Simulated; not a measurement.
# PbH4 (H4Pb): single points with varied inputs

Aim: run PbH4 (H4Pb) under a spread of inputs, and see what each costs and gives.

Computed with an electronic-structure code, Gaussian basis. Level: the settings change from run to run.

## 1. The geometry

The geometry comes from an earlier relaxation with PBE0-D4 in a triple-zeta def2 set; it is a stationary point. Pb takes a core potential in def2 sets; no spin-orbit term is included.

5 atoms, charge 0, spin multiplicity 1.

Atoms are counted from 1 here; the program's logs count them from 0.

Bond lengths: Pb1–H2 1.749 Å, Pb1–H3 1.749 Å, Pb1–H4 1.749 Å, Pb1–H5 1.749 Å. Angles: H2–Pb1–H3 109.5°, H2–Pb1–H4 109.5°, H2–Pb1–H5 109.5°, H3–Pb1–H4 109.5°, H3–Pb1–H5 109.5°, H4–Pb1–H5 109.5°.

Geometry (Å):

```csv
atom,x (Å),y (Å),z (Å)
Pb1,-0.00007,0.00006,0.00006
H2,0.01099,-0.01850,1.74867
H3,1.64496,0.01073,-0.59312
H4,-0.83194,1.43159,-0.56275
H5,-0.82394,-1.42389,-0.59286
```

## 2. HF/def2-SVP

Options: charge +1, multiplicity 2, high accuracy.

File in.yaml:

```yaml
crystal:
  periodic: [false, false, false]
  atoms:
    - {symbol: Pb, position_ang: [-0.000070, 0.000059, 0.000058]}
    - {symbol: H, position_ang: [0.010990, -0.018500, 1.748671]}
    - {symbol: H, position_ang: [1.644963, 0.010735, -0.593121]}
    - {symbol: H, position_ang: [-0.831942, 1.431591, -0.562754]}
    - {symbol: H, position_ang: [-0.823941, -1.423886, -0.592864]}
basis:
  gaussian: {orbitals: def2-SVP}
total_charge: 1
magnetization: {spin_polarized: true, initial_magnetization: 1}
hamiltonian: {xc: {name: HF}}
accuracy: high
scf: {omitted_lower_state_checks: [starts]}
```

Launch:

```sh
> dft run in.yaml --threads 4 --pin off --events-out ev --progress --plain --max-ram 3916MiB
```

Output:

```text
Functional definition: HF
  name "HF"
  cite "Fock, Z. Phys. 61, 126 (1930) doi:10.1007/BF01340294"
  parent pbe
  exchange = exact_x
  correlation = 0
these checks for a lower state are left out or cut short: starts
1086 factors; integrals over basis functions are off by at most 2.8e-9 eV
mean field evaluation 1: about -5269.1960 eV, gradient 8.3e0 eV
mean field evaluation 2: about -5269.2033 eV, gradient 8.3e0 eV
mean field evaluation 4: about -5270.1763 eV, gradient 1.4e0 eV
mean field evaluation 8: about -5270.2387 eV, gradient 1.3e-1 eV
mean field evaluation 16: about -5270.2490 eV, gradient 4.2e-2 eV
mean field evaluation 32: about -5270.2496 eV, gradient 3.2e-6 eV
mean field -5270.24964686 eV, -193.6781022186 hartree, gradient 3.8e-8 eV, S^2 0.761909; 0 other end points of the search recorded, 0 dependent functions left out
reference -5270.24964686 eV, -193.6781022186 hartree; 13, 12 occupied and 33, 34 virtual orbitals, 1086 factors
Total energy: -5270.24964686 eV, -193.6781022186 hartree
Checks for a lower state left out: starts
```

Wall time 5 s (4 threads of Intel Xeon at 2.50GHz, shared host).

⟨S²⟩ 0.762.

## 3. B97/def2-SVP

Options: coordinates scaled by 1.12, finite nuclei, high accuracy.

File in.yaml:

```yaml
crystal:
  periodic: [false, false, false]
  atoms:
    - {symbol: Pb, position_ang: [-0.000078, 0.000066, 0.000065]}
    - {symbol: H, position_ang: [0.012309, -0.020720, 1.958512]}
    - {symbol: H, position_ang: [1.842358, 0.012024, -0.664296]}
    - {symbol: H, position_ang: [-0.931775, 1.603382, -0.630284]}
    - {symbol: H, position_ang: [-0.922813, -1.594752, -0.664007]}
basis:
  gaussian: {orbitals: def2-SVP, nuclear_model: gaussian}
hamiltonian: {xc: {name: B97}}
accuracy: high
output: {forces: true}
```

Launched as before.

Output, cut to the lines that bear on the results:

```text
Functional definition: B97
  name "B97"
  cite "Becke, J. Chem. Phys. 107, 8554 (1997) doi:10.1063/1.475007"
[...]
      + integral(e_c_pw_opposite_spin*poly(b97_u_opposite, cos0, cos1, cos2))
1069 factors; integrals over basis functions are off by at most 3.0e-9 eV
[...]
mean field -5311.25351595 eV, -195.1849666141 hartree, gradient 5.1e-8 eV, S^2 0.000000; 0 other end points of the search recorded, 0 dependent functions left out
[...]
reference -5311.25351812 eV, -195.1849666941 hartree; 13, 13 occupied and 33, 33 virtual orbitals, 1069 factors
Total energy: -5311.25351812 eV, -195.1849666941 hartree
Atom 0 at    -0.000078     0.000066     0.000065 Å, force     0.000771    -0.000450    -0.000470 eV/Å
Atom 1 at     0.012309    -0.020720     1.958512 Å, force    -0.010048     0.016730    -1.562505 eV/Å
Atom 2 at     1.842358     0.012024    -0.664296 Å, force    -1.469771    -0.009368     0.530067 eV/Å
Atom 3 at    -0.931775     1.603382    -0.630284 Å, force     0.743235    -1.279044     0.503083 eV/Å
Atom 4 at    -0.922813    -1.594752    -0.664007 Å, force     0.735812     1.272133     0.529824 eV/Å
Dipole moment:    -0.000095     0.000067     0.000069 e Å
```

It took 14 s on 4 threads of Intel Xeon at 2.50GHz, shared host.

Largest force 1.563 eV/Å, dipole 0.00 D.

## 4. PBE-QIDH/def2-mTZVP

Options: charge +1, multiplicity 2, atoms shaken by 0.08 Å.

File in.yaml:

```yaml
crystal:
  periodic: [false, false, false]
  atoms:
    - {symbol: Pb, position_ang: [0.018325, -0.003604, -0.076802]}
    - {symbol: H, position_ang: [-0.045748, 0.002315, 1.822603]}
    - {symbol: H, position_ang: [1.592988, 0.002498, -0.603195]}
    - {symbol: H, position_ang: [-0.943740, 1.468492, -0.569753]}
    - {symbol: H, position_ang: [-0.881004, -1.450366, -0.577353]}
basis:
  gaussian: {orbitals: def2-mTZVP}
total_charge: 1
magnetization: {spin_polarized: true, initial_magnetization: 1}
hamiltonian: {xc: {name: PBE-QIDH}}
output: {forces: true}
```

Launched as before.

Output, cut to the lines that bear on the results:

```text
Functional definition: PBE-QIDH
  name "PBE-QIDH"
  cite "Brémond, Sancho-García, Pérez-Jiménez & Adamo, J. Chem. Phys. 141, 031101 (2014) doi:10.1063/1.4890314"
  cite "Perdew, Burke & Ernzerhof, Phys. Rev. Lett. 77, 3865 (1996) doi:10.1103/PhysRevLett.77.3865"
[...]
565 factors; integrals over basis functions are off by at most 1.7e-4 eV
[...]
mean field -5289.75016988 eV, -194.3947332217 hartree, gradient 1.9e-6 eV, S^2 0.763296; 4 other end points of the search recorded, 0 dependent functions left out
4 core orbitals not correlated: weight in the atoms' cores, before any rotation towards them, 1.000 or more for the frozen orbitals, at most 0.000 for the correlated occupied ones
reference -5289.75018164 eV, -194.3947336537 hartree; 9, 8 occupied and 35, 36 virtual orbitals, 565 factors
second order -3.91301433 eV of doubles, -0.00000000 eV of singles
[...]
Total energy: -5291.05451975 eV, -194.4426671952 hartree
Atom 0 at     0.018325    -0.003604    -0.076802 Å, force    -1.809713     0.217390    -3.097474 eV/Å
Atom 1 at    -0.045748     0.002315     1.822603 Å, force    -0.183196     0.089173     1.206934 eV/Å
Atom 2 at     1.592988     0.002498    -0.603195 Å, force     1.384380     0.034329     0.185616 eV/Å
Atom 3 at    -0.943740     1.468492    -0.569753 Å, force     0.430749    -0.467739     0.951306 eV/Å
Atom 4 at    -0.881004    -1.450366    -0.577353 Å, force     0.177780     0.126846     0.753617 eV/Å
Dipole moment:     0.012654     0.014988     0.345234 e Å
```

It took 16 s on 4 threads of Intel Xeon at 2.50GHz, shared host.

Largest force 3.594 eV/Å, ⟨S²⟩ 0.763.

## 5. RPA/def2-SVPD

This run has charge +1, multiplicity 2, coordinates scaled by 0.92, a grid of angular degree 47, correlated electrons set to outside_noble_gas.

File in.yaml:

```yaml
crystal:
  periodic: [false, false, false]
  atoms:
    - {symbol: Pb, position_ang: [-0.000064, 0.000054, 0.000053]}
    - {symbol: H, position_ang: [0.010111, -0.017020, 1.608777]}
    - {symbol: H, position_ang: [1.513366, 0.009877, -0.545671]}
    - {symbol: H, position_ang: [-0.765387, 1.317064, -0.517734]}
    - {symbol: H, position_ang: [-0.758025, -1.309975, -0.545435]}
basis:
  gaussian: {orbitals: def2-SVPD, final_grid: {core_spheres: 20, valence_spheres: 16, degree: 47}}
total_charge: 1
magnetization: {spin_polarized: true, initial_magnetization: 1}
hamiltonian: {xc: {name: PBE0}}
correlation: {method: rpa, electrons: outside_noble_gas}
scf: {omitted_lower_state_checks: [starts]}
```

The command is unchanged.

Output, cut to the lines that bear on the results:

```text
Functional definition: PBE0
  name "PBE0"
  cite "Adamo & Barone, J. Chem. Phys. 110, 6158 (1999) doi:10.1063/1.478522"
  cite "Perdew, Burke & Ernzerhof, Phys. Rev. Lett. 77, 3865 (1996) doi:10.1103/PhysRevLett.77.3865"
  parent pbe
[...]
737 factors; integrals over basis functions are off by at most 2.8e-4 eV
[...]
mean field -5298.94334937 eV, -194.7325763367 hartree, gradient 5.6e-6 eV, S^2 0.754592; 0 other end points of the search recorded, 0 dependent functions left out
9 core orbitals not correlated: weight in the atoms' cores, before any rotation towards them, 0.973 or more for the frozen orbitals, at most 0.015 for the correlated occupied ones
reference -5268.87792718 eV, -193.6276924502 hartree; 4, 3 occupied and 51, 52 virtual orbitals, 737 factors
Total energy: -5273.64625528 eV, -193.8029252757 hartree
Checks for a lower state left out: starts
```

Run time: 12 s. Hardware: 4 threads of Intel Xeon at 2.50GHz, shared host.

⟨S²⟩ 0.755.

## 6. The runs in one table

```
              level  charge  multiplicity  geometry  functions  energy (eV)  time
        HF/def2-SVP       1             2   relaxed         46    -5270.250   5 s
       B97/def2-SVP       0             1    scaled         46    -5311.254  14 s
PBE-QIDH/def2-mTZVP       1             2    shaken         48    -5291.055  16 s
      RPA/def2-SVPD       1             2    scaled         64    -5273.646  12 s
```

## 7. What came out

```
quantity                      value
    runs                          4
quickest           HF/def2-SVP, 5 s
 slowest  PBE-QIDH/def2-mTZVP, 16 s
```

**Reading.** The runs differ in state or geometry as well as level, so their energies can't be set against each other. PBE-QIDH/def2-mTZVP took 3 times as long as HF/def2-SVP. The jobs differ in tasks and options as well as level.
